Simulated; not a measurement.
# GaN: H on a N site

What does H on a N site do to the electrons of GaN? The defect is relaxed in a supercell and its densities are compared with the perfect crystal's.

The COD entry's cell or inner coordinates are ideal or old and differ from later refinements, so a difference from it is no clean test against experiment.

Computed with an electronic-structure code (DFT PBE, scalar-relativistic, plane waves, PAW, unless a step's input says otherwise).

## 1. The starting structure

The structure is hexagonal, space group P6_3mc (No. 186). The conventional cell has a = 3.180 Å, b = 3.180 Å, c = 5.166 Å, α = 90.00°, β = 90.00°, γ = 120.00°. Ga (site symmetry 3m) has 4 N at 1.94 to 1.95 Å as nearest neighbours. N (site symmetry 3m) has 4 Ga at 1.94 to 1.95 Å as nearest neighbours.

Coordinates:

```cif
data_structure
_symmetry_space_group_name_H-M 'P 1'
_symmetry_Int_Tables_number 1
_cell_length_a 7.5515
_cell_length_b 7.5515
_cell_length_c 10.8489
_cell_angle_alpha 109.011
_cell_angle_beta 109.011
_cell_angle_gamma 93.669
_cell_volume 542.90
loop_
_atom_site_label
_atom_site_type_symbol
_atom_site_fract_x
_atom_site_fract_y
_atom_site_fract_z
_atom_site_occupancy
Ga1 Ga 0.83333 0.16667 0.00000 1
Ga2 Ga 0.33333 0.66667 0.00000 1
Ga3 Ga 0.16667 0.00000 0.16667 1
Ga4 Ga 0.66667 0.50000 0.16667 1
Ga5 Ga 0.50000 0.83333 0.33333 1
Ga6 Ga 0.00000 0.33333 0.33333 1
Ga7 Ga 0.83333 0.66667 0.50000 1
Ga8 Ga 0.33333 0.16667 0.50000 1
Ga9 Ga 0.16667 0.50000 0.66667 1
Ga10 Ga 0.66667 0.00000 0.66667 1
Ga11 Ga 0.50000 0.33333 0.83333 1
Ga12 Ga 0.00000 0.83333 0.83333 1
Ga13 Ga 0.41667 0.08333 0.00000 1
Ga14 Ga 0.91667 0.58333 0.00000 1
Ga15 Ga 0.75000 0.91667 0.16667 1
Ga16 Ga 0.25000 0.41667 0.16667 1
Ga17 Ga 0.08333 0.75000 0.33333 1
Ga18 Ga 0.58333 0.25000 0.33333 1
Ga19 Ga 0.41667 0.58333 0.50000 1
Ga20 Ga 0.91667 0.08333 0.50000 1
Ga21 Ga 0.75000 0.41667 0.66667 1
Ga22 Ga 0.25000 0.91667 0.66667 1
Ga23 Ga 0.08333 0.25000 0.83333 1
Ga24 Ga 0.58333 0.75000 0.83333 1
N1 N 0.02083 0.35417 0.00000 1
N2 N 0.52083 0.85417 0.00000 1
N3 N 0.35417 0.18750 0.16667 1
N4 N 0.85417 0.68750 0.16667 1
N5 N 0.68750 0.02083 0.33333 1
N6 N 0.18750 0.52083 0.33333 1
N7 N 0.02083 0.85417 0.50000 1
N8 N 0.52083 0.35417 0.50000 1
N9 N 0.35417 0.68750 0.66667 1
N10 N 0.85417 0.18750 0.66667 1
N11 N 0.68750 0.52083 0.83333 1
N12 N 0.18750 0.02083 0.83333 1
N13 N 0.60417 0.27083 0.00000 1
N14 N 0.10417 0.77083 0.00000 1
N15 N 0.93750 0.10417 0.16667 1
N16 N 0.43750 0.60417 0.16667 1
N17 N 0.27083 0.93750 0.33333 1
N18 N 0.77083 0.43750 0.33333 1
N19 N 0.60417 0.77083 0.50000 1
N20 N 0.10417 0.27083 0.50000 1
N21 N 0.93750 0.60417 0.66667 1
N22 N 0.43750 0.10417 0.66667 1
N23 N 0.27083 0.43750 0.83333 1
N24 N 0.77083 0.93750 0.83333 1
```

The runs take a perfect supercell of 48 atoms; the defect goes to fractional position (0.021, 0.354, 0.000).

## 2. The perfect supercell

input.yaml

```yaml
crystal:
  lattice:
    - [-4.77, 2.753961, 5.166]
    - [4.77, -2.753961, 5.166]
    - [4.77, 8.261882, -5.166]
  atoms:
    - { symbol: Ga, position: [0.833333, 0.166667, 0.0] }
    - { symbol: Ga, position: [0.333333, 0.666667, 0.0] }
    - { symbol: Ga, position: [0.166666, 0.0, 0.166667] }
    - { symbol: Ga, position: [0.666666, 0.5, 0.166667] }
    - { symbol: Ga, position: [0.5, 0.833334, 0.333333] }
    - { symbol: Ga, position: [0.0, 0.333334, 0.333333] }
    - { symbol: Ga, position: [0.833333, 0.666667, 0.5] }
    - { symbol: Ga, position: [0.333333, 0.166667, 0.5] }
    - { symbol: Ga, position: [0.166666, 0.5, 0.666667] }
    - { symbol: Ga, position: [0.666666, 0.0, 0.666667] }
    - { symbol: Ga, position: [0.5, 0.333334, 0.833333] }
    - { symbol: Ga, position: [0.0, 0.833334, 0.833333] }
    - { symbol: Ga, position: [0.416667, 0.083333, 0.0] }
    - { symbol: Ga, position: [0.916667, 0.583333, 0.0] }
    - { symbol: Ga, position: [0.75, 0.916666, 0.166667] }
    - { symbol: Ga, position: [0.25, 0.416666, 0.166667] }
    - { symbol: Ga, position: [0.083334, 0.75, 0.333333] }
    - { symbol: Ga, position: [0.583334, 0.25, 0.333333] }
    - { symbol: Ga, position: [0.416667, 0.583333, 0.5] }
    - { symbol: Ga, position: [0.916667, 0.083333, 0.5] }
    - { symbol: Ga, position: [0.75, 0.416666, 0.666667] }
    - { symbol: Ga, position: [0.25, 0.916666, 0.666667] }
    - { symbol: Ga, position: [0.083334, 0.25, 0.833333] }
    - { symbol: Ga, position: [0.583334, 0.75, 0.833333] }
    - { symbol: "N", position: [0.020833, 0.354167, 0.0] }
    - { symbol: "N", position: [0.520833, 0.854167, 0.0] }
    - { symbol: "N", position: [0.354166, 0.1875, 0.166667] }
    - { symbol: "N", position: [0.854166, 0.6875, 0.166667] }
    - { symbol: "N", position: [0.6875, 0.020834, 0.333333] }
    - { symbol: "N", position: [0.1875, 0.520834, 0.333333] }
    - { symbol: "N", position: [0.020833, 0.854167, 0.5] }
    - { symbol: "N", position: [0.520833, 0.354167, 0.5] }
    - { symbol: "N", position: [0.354166, 0.6875, 0.666667] }
    - { symbol: "N", position: [0.854166, 0.1875, 0.666667] }
    - { symbol: "N", position: [0.6875, 0.520834, 0.833333] }
    - { symbol: "N", position: [0.1875, 0.020834, 0.833333] }
    - { symbol: "N", position: [0.604167, 0.270833, 0.0] }
    - { symbol: "N", position: [0.104167, 0.770833, 0.0] }
    - { symbol: "N", position: [0.9375, 0.104166, 0.166667] }
    - { symbol: "N", position: [0.4375, 0.604166, 0.166667] }
    - { symbol: "N", position: [0.270834, 0.9375, 0.333333] }
    - { symbol: "N", position: [0.770834, 0.4375, 0.333333] }
    - { symbol: "N", position: [0.604167, 0.770833, 0.5] }
    - { symbol: "N", position: [0.104167, 0.270833, 0.5] }
    - { symbol: "N", position: [0.9375, 0.604166, 0.666667] }
    - { symbol: "N", position: [0.4375, 0.104166, 0.666667] }
    - { symbol: "N", position: [0.270834, 0.4375, 0.833333] }
    - { symbol: "N", position: [0.770834, 0.9375, 0.833333] }
basis:
  ecutwfc: 420
  fft_grid_basis: typed
kpoints:
  mp_grid: { grid: [2, 2, 2] }
hamiltonian:
  xc: pbe
  pseudopotentials: { kind: paw }
scf:
  occupations: { method: gaussian, width: 0.05 }
output:
  forces: true
  stress: false
  eigenvalues: true
  bader: false
  write_density: true
  volumetric_format: npy
```

Started as:

```bash
> dft run input.yaml --threads 8 --pin off --max-ram 16384MiB --backend cpu --events-out ev --progress --plain --runs-dir out
```

Output (excerpt; [...] marks lines left out):

```text
Warning: the atoms were moved onto the symmetric positions of the space group found under crystal.symmetry.tolerance 1.0e-5 (fractional; no operation is sought that the atoms, as they stand in a round, miss by more than twice it, and no atom is moved by as much as it), and the run uses [...]
Warning: RAYON_NUM_THREADS=8 ignored (pool sized by the plan → 8); use --threads N
[...]
Pseudopotentials: kind: paw
Pseudopotential: Ga, paw, valence charge 13, recommended cutoff 420 eV (normal), Ga.paw
Pseudopotential: N, paw, valence charge 5, recommended cutoff 420 eV (normal), N.paw
Functional definition: PBE
[...]
Crystal: 48 atoms, lattice volume = 542.901 Å³
Basis set: ecut = 420 eV, 10589 PW (Γ), exchange–correlation on 108×108×150 points (8 copies of the dense FFT grid, shifted against one another)
[...]
SCF iter   1: F=—  HF=-100029.517958 eV  |F-HF|=—  |Δ(HF+E_count)|=         —  Δρ=8.18e-4  dr2=1.87e-3  ethr=1.77e-3  ⟨swp⟩=5.8  Hψ=4628  notcnv=0  defer=34
[...]
SCF iter   6: F=-100029.524318 eV  HF=-100029.524318 eV  |F-HF|=4.67e-8  |Δ(HF+E_count)|=   2.52e-6  Δρ=3.86e-6  dr2=5.75e-8  ethr=2.31e-11  ⟨swp⟩=7.4  Hψ=5433  notcnv=0
[...]
SCF converged after 6 iterations
Free energy (F): -100029.524318 eV
[...]
E sigma→0 (E₀):  -100029.524318 eV
Fermi energy:    10.835394 eV
[...]
--- Forces (eV/Å), atoms counted from 1 ---
  atom   1  Ga     0.00134695    -0.00077766    -0.13712263
  atom   2  Ga     0.00134695    -0.00077766    -0.13712263
  atom   3  Ga     0.00134695    -0.00077766    -0.13712263
  atom   4  Ga     0.00134695    -0.00077766    -0.13712263
  atom   5  Ga     0.00134695    -0.00077766    -0.13712263
  atom   6  Ga     0.00134695    -0.00077766    -0.13712263
  atom   7  Ga     0.00134695    -0.00077766    -0.13712263
  atom   8  Ga     0.00134695    -0.00077766    -0.13712263
[...]
--- Band table (eV; the first three rows and the last of 5) ---
[...]
```

It took 2 s on 8 threads of AMD EPYC 9R45 (Zen 5), shared host; peak memory 3.5 GiB.

## 3. Relaxing the defect cell


input.yaml

```yaml
crystal:
  lattice:
    - [-4.77, 2.753961, 5.166]
    - [4.77, -2.753961, 5.166]
    - [4.77, 8.261882, -5.166]
  atoms:
    - { symbol: Ga, position: [0.8341910797, 0.1624809413, -0.000249223], spin: 0.5 }
    - { symbol: Ga, position: [0.333333, 0.666667, 0.0] }
    - { symbol: Ga, position: [0.166666, 0.0, 0.166667] }
    - { symbol: Ga, position: [0.666666, 0.5, 0.166667] }
    - { symbol: Ga, position: [0.5, 0.833334, 0.333333] }
    - { symbol: Ga, position: [0.0, 0.333334, 0.333333] }
    - { symbol: Ga, position: [0.833333, 0.666667, 0.5] }
    - { symbol: Ga, position: [0.333333, 0.166667, 0.5] }
    - { symbol: Ga, position: [0.166666, 0.5, 0.666667] }
    - { symbol: Ga, position: [0.666666, 0.0, 0.666667] }
    - { symbol: Ga, position: [0.5, 0.333334, 0.833333] }
    - { symbol: Ga, position: [0.0, 0.833334, 0.833333] }
    - { symbol: Ga, position: [0.416667, 0.083333, 0.0] }
    - { symbol: Ga, position: [0.9103832222, 0.5819379125, -0.0029166982], spin: 0.5 }
    - { symbol: Ga, position: [0.75, 0.916666, 0.166667] }
    - { symbol: Ga, position: [0.2548988558, 0.4124408207, 0.1725313097], spin: 0.5 }
    - { symbol: Ga, position: [0.083334, 0.75, 0.333333] }
    - { symbol: Ga, position: [0.583334, 0.25, 0.333333] }
    - { symbol: Ga, position: [0.416667, 0.583333, 0.5] }
    - { symbol: Ga, position: [0.916667, 0.083333, 0.5] }
    - { symbol: Ga, position: [0.75, 0.416666, 0.666667] }
    - { symbol: Ga, position: [0.25, 0.916666, 0.666667] }
    - { symbol: Ga, position: [0.0887277433, 0.2413084461, 0.8318421716], spin: 0.5 }
    - { symbol: Ga, position: [0.583334, 0.75, 0.833333] }
    - { symbol: H, position: [0.0234992699, 0.3551484816, -0.001883851], spin: 0.5 }
    - { symbol: "N", position: [0.520833, 0.854167, 0.0] }
    - { symbol: "N", position: [0.3520049153, 0.1813239325, 0.1635165342] }
    - { symbol: "N", position: [0.8553058609, 0.6830809996, 0.1702949872] }
    - { symbol: "N", position: [0.6875, 0.020834, 0.333333] }
    - { symbol: "N", position: [0.1822298802, 0.5239351873, 0.3353857129] }
    - { symbol: "N", position: [0.020833, 0.854167, 0.5] }
    - { symbol: "N", position: [0.520833, 0.354167, 0.5] }
    - { symbol: "N", position: [0.354166, 0.6875, 0.666667] }
    - { symbol: "N", position: [0.8526910287, 0.1932987214, 0.66517468] }
    - { symbol: "N", position: [0.6934263171, 0.5152784806, 0.8329150224] }
    - { symbol: "N", position: [0.1864383214, 0.0233818676, 0.8336364543] }
    - { symbol: "N", position: [0.6104358691, 0.2623872922, 0.0063576391] }
    - { symbol: "N", position: [0.1069218045, 0.7740018245, -0.0007274036] }
    - { symbol: "N", position: [0.9297071386, 0.1083907934, 0.1653729846] }
    - { symbol: "N", position: [0.438778723, 0.6025431659, 0.1694327596] }
    - { symbol: "N", position: [0.270834, 0.9375, 0.333333] }
    - { symbol: "N", position: [0.770834, 0.4375, 0.333333] }
    - { symbol: "N", position: [0.604167, 0.770833, 0.5] }
    - { symbol: "N", position: [0.104167, 0.270833, 0.5] }
    - { symbol: "N", position: [0.9375, 0.604166, 0.666667] }
    - { symbol: "N", position: [0.4375, 0.104166, 0.666667] }
    - { symbol: "N", position: [0.2701585725, 0.4312599469, 0.8302068926] }
    - { symbol: "N", position: [0.7723975661, 0.9420546261, 0.835219425] }
magnetization:
  spin_polarized: true
basis:
  ecutwfc: 420
  fft_grid_basis: typed
kpoints:
  mp_grid: { grid: [2, 2, 2] }
hamiltonian:
  xc: pbe
  pseudopotentials: { kind: paw }
scf:
  occupations: { method: gaussian, width: 0.05 }
output:
  forces: true
  stress: false
  eigenvalues: false
  bader: false
  write_density: false
  volumetric_format: npy
  populations: true
relax:
  adjacent_minimum: "off"
  max_steps: 25
  f_tol: 0.05
```

Started as:

```bash
> dft run input.yaml --threads 8 --pin off --max-ram 16384MiB --backend cpu --events-out ev --progress --plain --runs-dir out
```

Output:

```text
settings of this run that can trade accuracy for cost: output.eigenvalues: false. Do not mix this run's numbers with those of runs without the same settings; the input reference describes each key
Warning: RAYON_NUM_THREADS=8 ignored (pool sized by the plan → 8); use --threads N
Engine: dft, x86_64-unknown-linux-gnu
Pseudopotentials: kind: paw
Pseudopotential: Ga, paw, valence charge 13, recommended cutoff 420 eV (normal), Ga.paw
Pseudopotential: H, paw, valence charge 1, recommended cutoff 420 eV (normal), H.paw
Pseudopotential: N, paw, valence charge 5, recommended cutoff 420 eV (normal), N.paw
Functional definition: PBE
  parameter kappa = 0.804
  parameter beta = 0.06672455060314922
  exchange = pbe_x(kappa = kappa, mu = beta*pi^2/3)
  correlation = pbe_c(beta = beta)
Crystal: 48 atoms, lattice volume = 542.901 Å³
Basis set: ecut = 420 eV, 10589 PW (Γ), exchange–correlation on 108×108×150 points (8 copies of the dense FFT grid, shifted against one another)
Bands: 264, of which v1, the nominal top of the filled ones, is band 214 counted from 1 (213 counted from 0)
Symmetry: 1 space group operations
Space group: P1 (ITA 1), of the structure as read, at distance tolerance 8.2e-5 Å
Magnetic group: BNS 1.1 (UNI 1), of the structure as read, at distance tolerance 8.2e-5 Å
k-points: 8
Non-local potential: Ga, projectors of the file, l = 0: 2, l = 1: 2, l = 2: 3, l = 3: 1
Non-local potential: H, projectors of the file, l = 0: 2, l = 1: 1
Non-local potential: N, projectors of the file, l = 0: 2, l = 1: 2, l = 2: 1
PAW form: soft (Blöchl's): semilocal exchange-correlation on the pseudo side does not see the compensation charge
PAW one-centre angular grid: Ga, 590 points (default); XC on 64 Gauss nodes
PAW one-centre angular grid: H, 110 points (default); XC on 64 Gauss nodes
PAW one-centre angular grid: N, 110 points (default); XC on 64 Gauss nodes
Initial density: superposition of atomic densities (chi_scale 0.1, normalization cell, long waves kept (reshape's long-wave potential 0.25 eV rms))
Starting moments: Σ|m| = 2.5 μB on 5 of 48 sites
Initial wavefunctions: pseudopotential atomic-orbital guess
Functional: x = pbe(κ = 0.804, μ = 0.2195149727645171), c = pbe(β = 0.06672455060314922)
SCF iter   1: F=—  HF=-99671.146414 eV  |F-HF|=—  |Δ(HF+E_count)|=         —  Δρ=5.89e-2 (↑5.24e-2 ↓5.89e-2)  dr2=5.66e1  dr2_m=2.15e0  M=0.427 μB ∫|m|=0.481 μB  β_m=0.30  ethr=3.10e-3  ⟨swp⟩=5.8  Hψ=14031  notcnv=0  defer=47
preconditioner: auto → Kerker (q_TF=auto, 2.622 Å⁻¹)  [metal: Δε(μ)=0.042 eV  Ē_g=16.914 eV  σ=0.050 eV  W_gap=0.45  n_scr=166 (ndim 8)  ℏωp=33.0 eV  f_vac=0.000  D(μ)=7.52/eV (n_scr^D=32)]
spin=Collinear: Kerker preconditioning applied to the charge; magnetization (m = ρ↑ − ρ↓) channel mixes plain (no charge-response kernel on spin).
SCF iter   2: F=—  HF=-99661.201521 eV  |F-HF|=—  |Δ(HF+E_count)|=    9.94e0  Δρ=3.76e-2 (↑3.26e-2 ↓3.76e-2)  dr2=2.13e1  dr2_m=1.07e0  M=0.422 μB ∫|m|=0.462 μB  β_m=0.30  ethr=3.10e-3  ⟨swp⟩=2.0  Hψ=5786  notcnv=0  defer=693
SCF iter   3: F=—  HF=-99656.151159 eV  |F-HF|=—  |Δ(HF+E_count)|=    5.05e0  Δρ=1.84e-2 (↑1.62e-2 ↓1.84e-2)  dr2=2.84e0  dr2_m=5.36e-1  M=0.452 μB ∫|m|=0.480 μB  β_m=0.30  ethr=3.10e-3  ⟨swp⟩=2.6  Hψ=7046  notcnv=0  defer=693
SCF iter   4: F=—  HF=-99655.778659 eV  |F-HF|=—  |Δ(HF+E_count)|=   3.72e-1  Δρ=8.45e-3 (↑8.45e-3 ↓7.80e-3)  dr2=3.21e-1  dr2_m=2.71e-1  M=0.420 μB ∫|m|=0.441 μB  β_m=0.30  ethr=6.64e-4  ⟨swp⟩=2.4  Hψ=5106  notcnv=0  defer=658
SCF iter   5: F=—  HF=-99655.836180 eV  |F-HF|=—  |Δ(HF+E_count)|=   5.75e-2  Δρ=6.52e-3 (↑6.52e-3 ↓5.67e-3)  dr2=1.88e-1  dr2_m=1.37e-1  M=0.401 μB ∫|m|=0.422 μB  β_m=0.30  ethr=7.49e-5  ⟨swp⟩=1.5  Hψ=4149  notcnv=0  defer=658
SCF iter   6: F=—  HF=-99655.887051 eV  |F-HF|=—  |Δ(HF+E_count)|=   5.09e-2  Δρ=3.94e-3 (↑3.64e-3 ↓3.94e-3)  dr2=2.69e-2  dr2_m=6.86e-2  M=0.397 μB ∫|m|=0.417 μB  β_m=0.30  ethr=4.40e-5  ⟨swp⟩=3.1  Hψ=7133  notcnv=0  defer=658
[... 115 lines left out ...]
    - { symbol: Ga, position: [0.4181288453876761, 0.5786381706690755, 0.49256704788043487] }
    - { symbol: Ga, position: [0.9256916681364136, 0.08620459933369504, 0.507690979967478] }
    - { symbol: Ga, position: [0.7562431168604478, 0.4137284764933822, 0.6678297875226844] }
    - { symbol: Ga, position: [0.253537952675019, 0.9143395405787472, 0.6650612435556693] }
    - { symbol: Ga, position: [0.10889908364081258, 0.25995179645010963, 0.859419615649699] }
    - { symbol: Ga, position: [0.579534069435614, 0.7477552467337747, 0.8294070823794385] }
    - { symbol: H, position: [-0.10338311480796208, 0.3674112415044714, 1.1524844758747932e-5] }
    - { symbol: N, position: [0.5261033512409954, 0.8534963181145776, 0.00013536365807455264] }
    - { symbol: N, position: [0.3601224675630361, 0.18047162327531274, 0.17004655319482928] }
    - { symbol: N, position: [0.8563201947443515, 0.6916628143645189, 0.16978197610206738] }
    - { symbol: N, position: [0.6965557267818103, 0.02471045900418578, 0.3400500227659158] }
    - { symbol: N, position: [0.1907177049587481, 0.5129725441874198, 0.3190286945714439] }
    - { symbol: N, position: [0.026219891232427017, 0.8532528440237467, 0.49912333602173065] }
    - { symbol: N, position: [0.5272359122871549, 0.35425425992626136, 0.5011397810732123] }
    - { symbol: N, position: [0.3566296356500349, 0.6847910627059457, 0.6602115632497194] }
    - { symbol: N, position: [0.8718327801374213, 0.19408111133528538, 0.681249543438567] }
    - { symbol: N, position: [0.6866482374094215, 0.5220209223286895, 0.8304704344191898] }
    - { symbol: N, position: [0.19021279899392246, 0.010546841494336323, 0.8302161247251869] }
    - { symbol: N, position: [0.5869873123035331, 0.2690279390761481, 0.00013301543155427864] }
    - { symbol: N, position: [0.10460573640449661, 0.763846306470216, 0.0001254089551648574] }
    - { symbol: N, position: [0.9390142770436518, 0.10472647547670144, 0.16466312370171768] }
    - { symbol: N, position: [0.446781249361894, 0.6111088258819053, 0.16948144894998185] }
    - { symbol: N, position: [0.27429267610564717, 0.9379778557967455, 0.33440792045960843] }
    - { symbol: N, position: [0.7763603473672169, 0.4375958029387718, 0.3333011300582301] }
    - { symbol: N, position: [0.6100064310102559, 0.7732198067507159, 0.501546689949697] }
    - { symbol: N, position: [0.10858996305540082, 0.2717984282430121, 0.4987116094867118] }
    - { symbol: N, position: [0.9400090367087822, 0.6036908376097915, 0.6658453484008406] }
    - { symbol: N, position: [0.4431872233178966, 0.10442851087470352, 0.6669585454249557] }
    - { symbol: N, position: [0.27742033737078575, 0.4417530893228634, 0.8307784563850552] }
    - { symbol: N, position: [0.7744737973422078, 0.9401743819344885, 0.8355905331210265] }
--- Löwdin populations: 48 sites ---
  site symbol       q [e]    m [muB]
     0     Ga     12.2787    -0.0000
     1     Ga     12.2312    -0.0000
     2     Ga     12.2215    -0.0000
     3     Ga     12.2207     0.0000
     4     Ga     12.2252     0.0000
     5     Ga     12.2296    -0.0000
     6     Ga     12.2239    -0.0000
     7     Ga     12.2239    -0.0000
     8     Ga     12.2252     0.0000
     9     Ga     12.2296    -0.0000
    10     Ga     12.2207     0.0000
    11     Ga     12.2215    -0.0000
    12     Ga     12.2336    -0.0000
    13     Ga     12.2856     0.0000
    14     Ga     12.2183    -0.0000
    15     Ga     12.5075    -0.0000
    16     Ga     12.2279    -0.0000
    17     Ga     12.2289     0.0000
    18     Ga     12.2256    -0.0000
    19     Ga     12.2256    -0.0000
    20     Ga     12.2278    -0.0000
    21     Ga     12.2289     0.0000
    22     Ga     12.5072     0.0000
    23     Ga     12.2183    -0.0000
    24      H      1.1267     0.0000
    25      N      5.7418     0.0000
    26      N      5.7345     0.0000
    27      N      5.7368     0.0000
    28      N      5.7371     0.0000
    29      N      5.7164     0.0000
    30      N      5.7380     0.0000
    31      N      5.7380     0.0000
    32      N      5.7371     0.0000
    33      N      5.7164     0.0000
    34      N      5.7368     0.0000
    35      N      5.7345     0.0000
    36      N      5.7416    -0.0000
    37      N      5.7269    -0.0000
    38      N      5.7297    -0.0000
    39      N      5.7367    -0.0000
    40      N      5.7394     0.0000
    41      N      5.7380    -0.0000
    42      N      5.7378     0.0000
    43      N      5.7378     0.0000
    44      N      5.7394     0.0000
    45      N      5.7380    -0.0000
    46      N      5.7367    -0.0000
    47      N      5.7297    -0.0000
  spilling = 0.002073 (of n_electrons = 428.000000)
settings of this run that can trade accuracy for cost: output.eigenvalues: false. Do not mix this run's numbers with those of runs without the same settings; the input reference describes each key
```

Run time: 69 s. Hardware: 8 threads of AMD EPYC 9R45 (Zen 5), shared host; peak memory 5.7 GiB.

| step | energy from step 1 (eV) | largest force component (eV/Å) |
| --- | --- | --- |
| 1 | 0.000 | 1.438 |
| 2 | -0.381 | 0.651 |
| 3 | -0.568 | 0.584 |
| 4 | -0.902 | 0.930 |
| 5 | -1.273 | 0.736 |
| 6 | -1.552 | 0.388 |
| 7 | -1.616 | 0.237 |
| 8 | -1.442 | 0.688 |
| 9 | -1.635 | 0.061 |
| 10 | -1.636 | 0.022 |

(Part 1 of 3 ends here.)
